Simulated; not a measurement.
Molecular dynamics of Ag9Te2P2O8, charge -1

input.yaml

```yaml
accuracy: low
crystal:
  lattice:
    - [7.144885, 0.0, 0.0]
    - [0.0, 7.144885, 0.0]
    - [0.0, 0.0, 7.399665]
  atoms:
    - { symbol: Ag, position: [0.772409, 0.727591, 0.20032] }
    - { symbol: Ag, position: [0.227591, 0.727591, 0.20032] }
    - { symbol: Ag, position: [0.772409, 0.272409, 0.20032] }
    - { symbol: Ag, position: [0.227591, 0.272409, 0.20032] }
    - { symbol: Ag, position: [0.727591, 0.772409, 0.79968] }
    - { symbol: Ag, position: [0.272409, 0.772409, 0.79968] }
    - { symbol: Ag, position: [0.727591, 0.227591, 0.79968] }
    - { symbol: Ag, position: [0.272409, 0.227591, 0.79968] }
    - { symbol: Ag, position: [0.5, 0.0, 0.53824] }
    - { symbol: Te, position: [0.0, 0.5, 0.005451] }
    - { symbol: Te, position: [0.5, 0.0, 0.994549] }
    - { symbol: P, position: [0.5, 0.5, 0.5] }
    - { symbol: P, position: [0.0, 0.0, 0.5] }
    - { symbol: O, position: [0.5, 0.319593, 0.380535] }
    - { symbol: O, position: [0.5, 0.680407, 0.380535] }
    - { symbol: O, position: [0.819593, 0.0, 0.380535] }
    - { symbol: O, position: [0.180407, 0.0, 0.380535] }
    - { symbol: O, position: [0.0, 0.180407, 0.619465] }
    - { symbol: O, position: [0.0, 0.819593, 0.619465] }
    - { symbol: O, position: [0.680407, 0.5, 0.619465] }
    - { symbol: O, position: [0.319593, 0.5, 0.619465] }
total_charge: -1
basis:
  ecutwfc: 420.0
kpoints:
  mp_grid: { grid: [2, 2, 2] }
hamiltonian:
  xc: pbe
scf:
  occupations: { method: fermi_dirac, width: 0.05 }
  lower_state_search: "off"
md:
  timestep: 1.5
  n_steps: 230
  ensemble: nve
  temperature: 1800.0
  initial_velocities: maxwell_boltzmann
  seed: 388509
```

Command:

```bash
$ dft run input.yaml --threads 4 --pin off --max-ram 10240MiB --backend cpu --events-out ev --progress --plain --runs-dir out
```

It starts from an unrelaxed structure (largest force component 1.43 eV/Å).

Output, in part (step lines):

```
md step     0: t =     0.00 fs  T =  1800.0 K  F+E_penalty+E_count = -88314.81510815 eV  E_kin = 4.653360 eV  conserved = -88310.16174819 eV  (11 SCF iters)
md step     1: t =     1.50 fs  T =  1775.6 K  F+E_penalty+E_count = -88314.75083797 eV  E_kin = 4.590375 eV  conserved = -88310.16046270 eV  (10 SCF iters)
md step     2: t =     3.00 fs  T =  1713.8 K  F+E_penalty+E_count = -88314.58898516 eV  E_kin = 4.430631 eV  conserved = -88310.15835449 eV  (10 SCF iters)
md step     3: t =     4.50 fs  T =  1626.5 K  F+E_penalty+E_count = -88314.36080613 eV  E_kin = 4.204858 eV  conserved = -88310.15594783 eV  (10 SCF iters)
md step     4: t =     6.00 fs  T =  1527.5 K  F+E_penalty+E_count = -88314.10269561 eV  E_kin = 3.948897 eV  conserved = -88310.15379880 eV  (10 SCF iters)
md step     5: t =     7.50 fs  T =  1429.4 K  F+E_penalty+E_count = -88313.84755974 eV  E_kin = 3.695239 eV  conserved = -88310.15232078 eV  (6 SCF iters)
md step     6: t =     9.00 fs  T =  1341.0 K  F+E_penalty+E_count = -88313.61845045 eV  E_kin = 3.466849 eV  conserved = -88310.15160187 eV  (4 SCF iters)
md step     7: t =    10.50 fs  T =  1267.0 K  F+E_penalty+E_count = -88313.42697045 eV  E_kin = 3.275547 eV  conserved = -88310.15142369 eV  (4 SCF iters)
[... lines left out ...]
md step   230: t =   345.00 fs  T =   860.8 K  F+E_penalty+E_count = -88312.37782564 eV  E_kin = 2.225463 eV  conserved = -88310.15236230 eV  (9 SCF iters)
```

The steps, from the saved trajectory:

| time (fs) | T (K) | potential energy less start (eV) | conserved less start (meV/atom) |
| --- | --- | --- | --- |
| 0 | 1800 | 0.000 | 0.00 |
| 10.5 | 1267 | 1.388 | 0.49 |
| 21 | 1152 | 1.682 | 0.38 |
| 31.5 | 1214 | 1.522 | 0.30 |
| 42 | 927 | 2.264 | 0.40 |
| 52.5 | 800 | 2.594 | 0.46 |
| 63 | 1027 | 2.003 | 0.22 |
| 73.5 | 709 | 2.829 | 0.46 |
| 84 | 765 | 2.684 | 0.39 |
| 94.5 | 938 | 2.233 | 0.28 |
| 105 | 703 | 2.843 | 0.37 |
| 115.5 | 696 | 2.862 | 0.34 |
| 126 | 906 | 2.318 | 0.28 |
| 136.5 | 883 | 2.379 | 0.40 |
| 147 | 872 | 2.407 | 0.34 |
| 157.5 | 920 | 2.281 | 0.23 |
| 168 | 818 | 2.547 | 0.37 |
| 178.5 | 820 | 2.541 | 0.31 |
| 189 | 833 | 2.510 | 0.41 |
| 199.5 | 967 | 2.160 | 0.29 |
| 210 | 860 | 2.440 | 0.42 |
| 220.5 | 937 | 2.237 | 0.33 |
| 231 | 970 | 2.152 | 0.33 |
| 241.5 | 994 | 2.089 | 0.26 |
| 252 | 897 | 2.343 | 0.42 |
| 262.5 | 990 | 2.103 | 0.36 |
| 273 | 928 | 2.260 | 0.29 |
| 283.5 | 677 | 2.912 | 0.49 |
| 294 | 901 | 2.330 | 0.27 |
| 304.5 | 854 | 2.455 | 0.41 |
| 315 | 739 | 2.752 | 0.42 |
| 325.5 | 910 | 2.309 | 0.35 |
| 336 | 1055 | 1.932 | 0.26 |

All steps were run. The conserved energy stayed within 0.51 meV per atom of its start (net change 0.45 meV per atom), so the integration is sound. Over the second half the temperature averaged 0.50 of the 1800 K drawn at the start: a run that starts near a minimum puts about half its kinetic energy into the potential. A run of 0.34 ps of so small a system gives no equilibrium averages. Limits of this set-up: no spin, though dangling bonds at a vacancy may carry it, a small cell, in which the defect meets its images, low accuracy level, charged cell in a uniform background, uncorrected.

Mean squared displacements from the first frame to the last, about the centre of mass: Ag 0.28 Å², Te 0.09 Å², P 0.13 Å², O 0.40 Å².

Last frame:

```xyz
21
Lattice="7.1449 0.0000 0.0000 0.0000 7.1449 0.0000 0.0000 0.0000 7.3997" Properties=species:S:1:pos:R:3
Ag 5.913 4.691 1.926
Ag 1.566 5.373 1.318
Ag 5.159 1.628 1.069
Ag 1.474 2.115 1.841
Ag 5.298 5.320 6.181
Ag 2.233 5.323 5.977
Ag 5.183 2.428 5.751
Ag 1.699 1.832 5.661
Ag 3.801 0.037 4.289
Te 0.143 3.360 -0.002
Te 3.354 0.120 7.155
P 3.553 3.576 3.230
P -0.047 0.036 3.887
O 3.401 2.056 3.017
O 3.479 4.407 1.893
O 5.859 -0.436 3.167
O 1.292 -0.378 3.243
O -0.254 1.492 4.370
O 0.034 6.392 5.261
O 4.882 3.751 4.075
O 2.297 3.683 4.176
```

The run took 16 min on 4 threads of Intel(R) Xeon(R) Platinum 8488C (Sapphire Rapids), on a shared host, peak memory 1.8 GiB.
